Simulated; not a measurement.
# CaGaSiH: Wannier functions and tight-binding models, part 3 of 4

Where do the localised orbitals of CaGaSiH sit, how far are they spread, and how do the settings change that? The runs, in order: PBE, anion s p, 6×6×4; PBE, anion s p, 6×6×2; PBE, anion s p, 6×6×6; PBE, all s p, disentangled, 6×6×4; r2SCAN, anion s p, 6×6×4; r2SCAN, all s p, disentangled, 6×6×4; HSE06, anion s p, 6×6×4; HSE06, all s p, disentangled, 6×6×4 (level, trial orbitals, Wannier mesh).

Plane waves, PAW. The steps go on from the part before.

## (7) r2SCAN, all s p, disentangled, 6×6×4

Contents of input.yaml:

```yaml
crystal:
  lattice:
    - [4.067977293, 0.0, 0.0]
    - [-2.0339886465, 3.5229716778, 0.0]
    - [0.0, 0.0, 4.7508591373]
  atoms:
    - { symbol: Ca, position: [0.3333333333, 0.6666666667, -0.000264272] }
    - { symbol: Ga, position: [0.0, 0.0, 0.5569730069] }
    - { symbol: Si, position: [0.6666666667, 0.3333333333, 0.4375134678] }
    - { symbol: H, position: [0.0, 0.0, 0.9212777974] }
kpoints:
  mp_grid: { grid: [6, 6, 4] }
  band_path:
    path:
      - [[0.0, 0.0, 0.0], [0.5, 1.147727801467e-17, -1.753510198994e-19], [0.3333333333333, 0.3333333333333, -3.507020397988e-19], [0.0, 0.0, 0.0], [4.954459207444e-51, 3.360344255588e-35, 0.5], [0.5, 1.138054105852e-17, 0.5], [0.3333333333333, 0.3333333333333, 0.5], [4.954459207444e-51, 3.360344255588e-35, 0.5]]
      - [[0.5, 1.138054105852e-17, 0.5], [0.5, 1.147727801467e-17, -1.753510198994e-19]]
      - [[0.3333333333333, 0.3333333333333, 0.5], [0.3333333333333, 0.3333333333333, -3.507020397988e-19]]
    npoints: 10
hamiltonian:
  xc: r2scan
scf:
  occupations: { method: fixed }
  n_extra_bands: 13
output:
  forces: false
  stress: false
  eigenvalues: true
  wannier:
    kmesh: [6, 6, 4]
    projections:
      - { species: H, l: s, shell: 1 }
      - { species: Si, l: s, shell: 3 }
      - { species: Si, l: p, shell: 3 }
      - { species: Ga, l: s, shell: 4 }
      - { species: Ga, l: p, shell: 4 }
      - { species: Ca, l: s, shell: 4 }
      - { species: Ca, l: p, shell: 4 }
    minimise: true
    write_hr: true
    conv_tol: 1.0e-08
    max_iter: 3000
    disentanglement: { window: [-17.93, 24.55], frozen_window: [0.07, 10.05] }
```

Launch:

```bash
> dft run input.yaml --threads 4 --pin off --max-ram 3686MiB --backend cpu --events-out ev --progress --plain --runs-dir out
```

The program printed:

```text
Warning: RAYON_NUM_THREADS=4 ignored (pool sized by the plan → 4); use --threads N
Ca: the file doesn't list 4p, so it is added from the neutral free atom; the dataset's partial waves leave at most 9.7e-4 of an orbital's norm unspanned inside its sphere
scf.n_extra_bands = 13 over 14 filled bands (N_el = 28.0): the run solves 27 bands
Engine: dft, aarch64-unknown-linux-gnu
Pseudopotentials: kind: paw
Pseudopotential: Ca, paw, valence charge 10, recommended cutoff 500 eV (meta_gga), Ca.paw
Pseudopotential: Ga, paw, valence charge 13, recommended cutoff 500 eV (meta_gga), Ga.paw
Pseudopotential: Si, paw, valence charge 4, recommended cutoff 500 eV (meta_gga), Si.paw
Pseudopotential: H, paw, valence charge 1, recommended cutoff 500 eV (meta_gga), H.paw
Functional definition: r2SCAN
  parameter k0 = 0.174
  parameter k1 = 0.065
  parameter a1 = 4.9479
  exchange = r2scan_x(k0 = k0, k1 = k1, a1 = a1)
  correlation = r2scan_c
Crystal: 4 atoms, lattice volume = 68.086 Å³
Basis set: ecut = 500 eV, 1763 PW (Γ), exchange–correlation on 120×120×144 points (64 copies of the dense FFT grid, shifted against one another)
Bands: 27, of which v1, the nominal top of the filled ones, is band 14 counted from 1 (13 counted from 0)
Symmetry: 6 space group operations
Space group: P3m1 (ITA 156), of the structure as read, at distance tolerance 4.1e-5 Å
k-points: 24 of 144 (time reversal used)
Non-local potential: Ca, projectors of the file, l = 0: 3, l = 1: 2, l = 2: 2
Non-local potential: Ga, projectors of the file, l = 0: 2, l = 1: 2, l = 2: 3, l = 3: 1
Non-local potential: Si, projectors of the file, l = 0: 2, l = 1: 2, l = 2: 2
Non-local potential: H, projectors of the file, l = 0: 2, l = 1: 1
PAW form: soft (Blöchl's): semilocal exchange-correlation on the pseudo side does not see the compensation charge
PAW frozen core: Ca, regenerated for the run's functional (the file was generated under x = pbe(κ = 0.804, μ = 0.2195149727645171), c = pbe(β = 0.06672455060314922))
PAW frozen core: Ga, regenerated for the run's functional (the file was generated under x = pbe(κ = 0.804, μ = 0.2195149727645171), c = pbe(β = 0.06672455060314922))
PAW frozen core: Si, regenerated for the run's functional (the file was generated under x = pbe(κ = 0.804, μ = 0.2195149727645171), c = pbe(β = 0.06672455060314922))
PAW one-centre angular grid: Ca, 302 points (default); XC on 160 Gauss nodes
PAW one-centre angular grid: Ga, 590 points (default); XC on 160 Gauss nodes
PAW one-centre angular grid: Si, 302 points (default); XC on 160 Gauss nodes
PAW one-centre angular grid: H, 302 points (default); XC on 160 Gauss nodes
Initial density: superposition of atomic densities (neutral atoms: chi_scale 0, normalization atom), corrected by the library's trained network
Initial wavefunctions: pseudopotential atomic-orbital guess
Functional: x = r2scan, c = r2scan; τ floored in thin density (d = 2e-4 eV/Å³)
SCF iter   1: F=—  HF=-6268.741134 eV  |F-HF|=—  |Δ(HF+E_count)|=         —  Δρ=7.22e-3  dr2=3.86e-2  dr2_τ=1.18e-2  ethr=1.77e-3  ⟨swp⟩=4.4  Hψ=2716  notcnv=0  defer=231
preconditioner: auto → Resta (q_TF=auto, 2.353 Å⁻¹)  ε∞=2.5  [insulator: Δε(μ)=0.410 eV  Ē_g=16.621 eV  n_scr=20 (ndim 8)  ℏωp=20.1 eV  f_vac=0.000  ε∞_Penn≈2.5]
SCF iter   2: F=—  HF=-6268.791896 eV  |F-HF|=—  |Δ(HF+E_count)|=   5.08e-2  Δρ=2.97e-3  dr2=7.27e-3  dr2_τ=1.35e-4  ethr=1.38e-4  ⟨swp⟩=2.0  Hψ=1137  notcnv=0  defer=258
SCF iter   3: F=—  HF=-6268.790909 eV  |F-HF|=—  |Δ(HF+E_count)|=   9.88e-4  Δρ=1.75e-3  dr2=2.06e-3  dr2_τ=4.15e-5  ethr=2.60e-5  ⟨swp⟩=2.6  Hψ=820  notcnv=0  defer=261
SCF iter   4: F=—  HF=-6268.790989 eV  |F-HF|=—  |Δ(HF+E_count)|=   8.08e-5  Δρ=3.66e-4  dr2=8.39e-5  dr2_τ=7.13e-6  ethr=7.37e-6  ⟨swp⟩=3.7  Hψ=906  notcnv=0  defer=262
SCF iter   5: F=—  HF=-6268.791010 eV  |F-HF|=—  |Δ(HF+E_count)|=   2.04e-5  Δρ=8.73e-5  dr2=7.18e-6  dr2_τ=2.16e-7  ethr=3.00e-7  ⟨swp⟩=2.6  Hψ=937  notcnv=0  defer=259
SCF iter   6: F=—  HF=-6268.791012 eV  |F-HF|=—  |Δ(HF+E_count)|=   2.26e-6  Δρ=1.95e-5  dr2=2.42e-7  dr2_τ=1.00e-8  ethr=2.56e-8  ⟨swp⟩=2.3  Hψ=706  notcnv=0  defer=259
SCF iter   7: F=-6268.791012 eV  HF=-6268.791012 eV  |F-HF|=1.05e-8  |Δ(HF+E_count)|=   1.83e-7  Δρ=4.71e-6  dr2=1.51e-8  dr2_τ=4.19e-10  ethr=3.57e-10  ⟨swp⟩=10.8  Hψ=4049  notcnv=0
SCF 1 converged in 7 iterations: F = -6268.791012 eV  dr2 = 1.51e-8
NSCF: frozen V_eff on 93 k-points
NSCF: frozen V_eff on 26 k-points
the Wannier pass solved 26 of the 144 points of its mesh, and has the states at the others by symmetry: states obtained by the crystal's operations at points that were solved too leave a residual of 2.31e-13 eV (read by the count's bands and the next), within 5.56e-6 eV
NSCF: frozen V_eff on 26 k-points
the Wannier pass solved 26 of the 144 points of its mesh, and has the states at the others by symmetry: states obtained by the crystal's operations at points that were solved too leave a residual of 4.23e-13 eV (read by the count's bands and the next), within 5.56e-6 eV
SCF converged after 7 iterations
Free energy (F): -6268.791012 eV
Harris-Foulkes:  -6268.791012 eV  (|F-HF|=1.05e-8)
Internal energy: -6268.791012 eV  (E = F + TS)
E sigma→0 (E₀):  -6268.791012 eV
Fermi energy:    8.065018 eV
--- Per-component energies (eV) ---
  E_band       = -201.992209
  E_kinetic    = 447.942926
  E_local      = -2889.769671  (includes V_loc(G=0)·N_el)
  E_nonlocal   = 514.700901
  E_hartree    = 1255.516408
  E_xc         = -260.867556
  E_vxc        = -317.344053  (∫ρ·V_xc dr)
  E_paw        = -3385.669401  (= ΣΔE_a)
  E_vpaw       = -485.888990  (= ΣTr[D̂ρ^β])
  E_aug_tail   = -0.000470  (compensation charges beyond the density's cutoff)
  E_vtau       = 17.334072  (kinetic-family band-sum trace: ∫τ·v_τ [+ j·A + Jᵃ·Aᵃ] dr)
  E_ewald      = -1949.693982
  E_core_change = -0.950168  (= ΣΔE_core)
  E_smearing   = -0.000000  (= −TS)
  E_closure    = -0.000000  (closes the sum)
  Σ components = -6268.791012   (vs F -6268.791012, Δ=0.00e0)
--- Band table (eV; the first three rows and the last of 24) ---
  k-point 0: bands = ["-35.0091", "-15.2111", "-15.0880", "-15.0880", "-7.4932", "-7.4163", "-7.4163", "-7.3569", "-7.3569", "-3.1457", "3.0647", "5.8065", "7.2745", "7.2745", "9.4936", "11.2397", "11.2397", "11.9371", "11.9371", "12.1689", "12.1689", "12.3196", "14.7197", "15.5841", "17.1673", "17.1673", "18.3098"]
  k-point 1: bands = ["-35.0089", "-15.2204", "-15.0874", "-15.0874", "-7.4880", "-7.4168", "-7.4168", "-7.3572", "-7.3572", "-2.8814", "1.8514", "7.0504", "7.5029", "7.5029", "9.8767", "10.2510", "10.2510", "11.4142", "11.4142", "12.0255", "13.5600", "13.5600", "14.0450", "16.9561", "17.9111", "17.9111", "18.0075"]
  k-point 2: bands = ["-35.0087", "-15.2296", "-15.0869", "-15.0869", "-7.4829", "-7.4172", "-7.4172", "-7.3575", "-7.3575", "-2.5420", "0.9272", "7.8092", "7.8092", "8.0650", "9.7305", "9.7305", "10.1077", "10.7936", "10.7936", "11.3513", "15.1082", "15.1082", "15.7304", "16.2420", "17.4416", "17.7036", "17.7036"]
  k-point 23: bands = ["-35.0017", "-15.2070", "-15.1582", "-15.1439", "-7.4474", "-7.4325", "-7.4001", "-7.3602", "-7.3551", "0.2988", "0.3314", "3.0601", "4.1131", "6.0867", "10.1051", "12.1195", "12.1448", "12.3753", "12.8016", "12.9488", "14.3954", "15.0220", "15.1739", "15.6263", "17.4800", "18.6874", "19.8541"]
Wannier search: line search 1 of at most 3000: gauge-dependent spread (as the search counts it) 56.1054914 Å², largest recent change 6.8e1 Å² and fall left 6.8e0 Å² against conv_tol 1.0e-8 Å², 0 stops escaped
WARN: <dir> by an estimate from the overlaps, the levels of the selected subspace lie 0.021 eV from the frozen bands on average, midway between mesh points. Up to 0.02 eV counts as a good interpolation. More projections, another frozen window or a finer output.wannier.kmesh can bring them closer
WARN: <dir> 192 periodic images of 192 elements of H(R) lie 4.88e-4 to 1.95e-3 Å beyond their element's nearest image, near the 9.77e-4 Å window within which an element is shared among its images; whether they share it moves the interpolated H(k) by 1.2e-2 eV (Frobenius norm, root mean square over the Brillouin zone); at the model's own mesh points H(k) does not change
```

Wall time 25 s (4 threads of Arm Neoverse V1, shared host); peak memory 0.56 GiB.

The windows are typed on the program's own energy scale, on which the last band filled by count tops at 8.07 eV.

The head of wannier.spreads.toml:

```toml
omega_i_ang2 = 21.094645948186777
omega_d_ang2 = 0.046087452281225814
omega_od_ang2 = 2.007346997737753
omega_total_ang2 = 23.148080398205757
least_projectability = 4.230567939668331e-10
b_vectors_match_mmn = true
n_iter = 38
converged = true
rejected_fitted_steps = 0
dis_converged = true
dis_n_iter = 4889
dis_n_moved = 0
dis_level_miss = 0.021242554324529234
```

The functions (centres in Å, on-site energies from the top of the filled bands):

```tsv
n	x	y	z	spread (Å²)	on-site (eV)	nearest atoms	distance (Å)
1	0.000	0.000	4.405	1.225	-2.485	H4	0.03
2	1.311	1.592	1.903	1.825	-0.095	Si3	0.85
3	2.034	1.174	3.141	1.902	1.729	Si3	1.06
4	2.757	1.592	1.903	1.825	-0.095	Si3	0.85
5	2.034	0.340	1.903	1.825	-0.095	Si3	0.85
6	-0.762	-0.440	3.024	2.109	0.493	Ga2	0.96
7	0.000	0.000	1.723	1.985	1.503	Ga2	0.92
8	0.762	-0.440	3.024	2.109	0.493	Ga2	0.96
9	0.000	0.880	3.024	2.109	0.493	Ga2	0.96
10	2.034	1.174	0.845	2.355	1.755	Si3	1.23
11	0.001	2.348	0.012	1.316	4.483	Ca1	0.01
12	-2.028	-1.164	0.009	1.281	4.412	Ca1	0.02
13	2.027	5.861	0.009	1.281	4.412	Ca1	0.02
```

Along the path each interpolated band stays within 0.06, 0.01, 0.03, 0.05, 0.03, 0.60, 0.65, 0.52, 0.79, 0.70, 0.60, 1.42 and so on, 0.82 at most for the rest, eV of the nearest computed level, from the lowest band up; bands outside the frozen window needn't match, and between the mesh's points a coarse mesh lets the others stray too.

Misses of an eV or more mean that the model does not follow those bands.

The least projectability is 0.00: some state is hardly reached by the trial orbitals.

## (8) HSE06, anion s p, 6×6×4

Contents of input.yaml:

```yaml
crystal:
  lattice:
    - [4.067977293, 0.0, 0.0]
    - [-2.0339886465, 3.5229716778, 0.0]
    - [0.0, 0.0, 4.7508591373]
  atoms:
    - { symbol: Ca, position: [0.3333333333, 0.6666666667, -0.000264272] }
    - { symbol: Ga, position: [0.0, 0.0, 0.5569730069] }
    - { symbol: Si, position: [0.6666666667, 0.3333333333, 0.4375134678] }
    - { symbol: H, position: [0.0, 0.0, 0.9212777974] }
kpoints:
  mp_grid: { grid: [6, 6, 4] }
  band_path:
    path:
      - [0.0, 0.0, 0.0]
      - [0.5, 0.0, 0.0]
      - [0.3333333333, 0.3333333333, 0.0]
      - [0.0, 0.0, 0.5]
      - [0.5, 0.0, 0.5]
      - [0.3333333333, 0.3333333333, 0.5]
      - [0.0, 0.5, 0.0]
    npoints: 1
hamiltonian:
  xc: hse06
scf:
  occupations: { method: fixed }
  n_extra_bands: 6
output:
  forces: false
  stress: false
  eigenvalues: true
  wannier:
    kmesh: [6, 6, 4]
    projections: [{ species: H, l: s, shell: 1 }]
    minimise: true
    write_hr: true
    conv_tol: 1.0e-08
    max_iter: 3000
  write_density: true
  write_potential: true
  elf: true
  volumetric_format: npy
```

Launch:

```bash
> dft run input.yaml --threads 4 --pin off --max-ram 3686MiB --backend cpu --events-out ev --progress --plain --runs-dir out
```

The program printed, shortened:

```text
Warning: RAYON_NUM_THREADS=4 ignored (pool sized by the plan → 4); use --threads N
scf.n_extra_bands = 6 over 14 filled bands (N_el = 28.0): the run solves 20 bands
[...]
Pseudopotentials: kind: paw
Pseudopotential: Ca, paw, valence charge 10, recommended cutoff 420 eV (normal), Ca.paw
Pseudopotential: Ga, paw, valence charge 13, recommended cutoff 420 eV (normal), Ga.paw
Pseudopotential: Si, paw, valence charge 4, recommended cutoff 420 eV (normal), Si.paw
[...]
E sigma→0 (E₀):  -6254.891680 eV
Fermi energy:    7.893861 eV
[...]
--- Band table (eV; the first three rows and the last of 24) ---
  k-point 0: bands = ["-36.8529", "-16.4600", "-16.3379", "-16.3379", "-9.8781", "-9.7928", "-9.7928", "-9.7505", "-9.7505", "-4.0379", "2.5347", "5.4595", "7.1055", "7.1055", "9.6561", "11.5143", "11.5143", "12.4707", "12.4707", "12.6554"]
[...]
Wannier search: line search 1 of at most 3000: gauge-dependent spread (as the search counts it) 0.0186861 Å², largest recent change 8.2e-3 Å² and fall left 6.3e-32 Å² against conv_tol 1.0e-8 Å², 0 stops escaped
```

Run time: 2.8 min. Hardware: 4 threads of Arm Neoverse V1, shared host; peak memory 2.1 GiB.

wannier.win names the bands that the functions span: combinations of 10-14 (counted from 1; 14 are filled). Combinations are drawn from entangled bands, so such a model needn't follow any one band.

The head of wannier.spreads.toml:

```toml
omega_i_ang2 = 3.926599708498969
omega_d_ang2 = 0.01868613253331535
omega_od_ang2 = 0
omega_total_ang2 = 3.9452858410322844
least_projectability = 0.7405487178186948
b_vectors_match_mmn = true
n_iter = 6
converged = true
rejected_fitted_steps = 0
```

The functions (centres in Å, on-site energies from the top of the filled bands):

```tsv
n	x	y	z	spread (Å²)	on-site (eV)	nearest atoms	distance (Å)
1	0.000	0.000	4.055	3.945	-6.955	H4	0.32
```

(Part 3 of 4 ends here.)
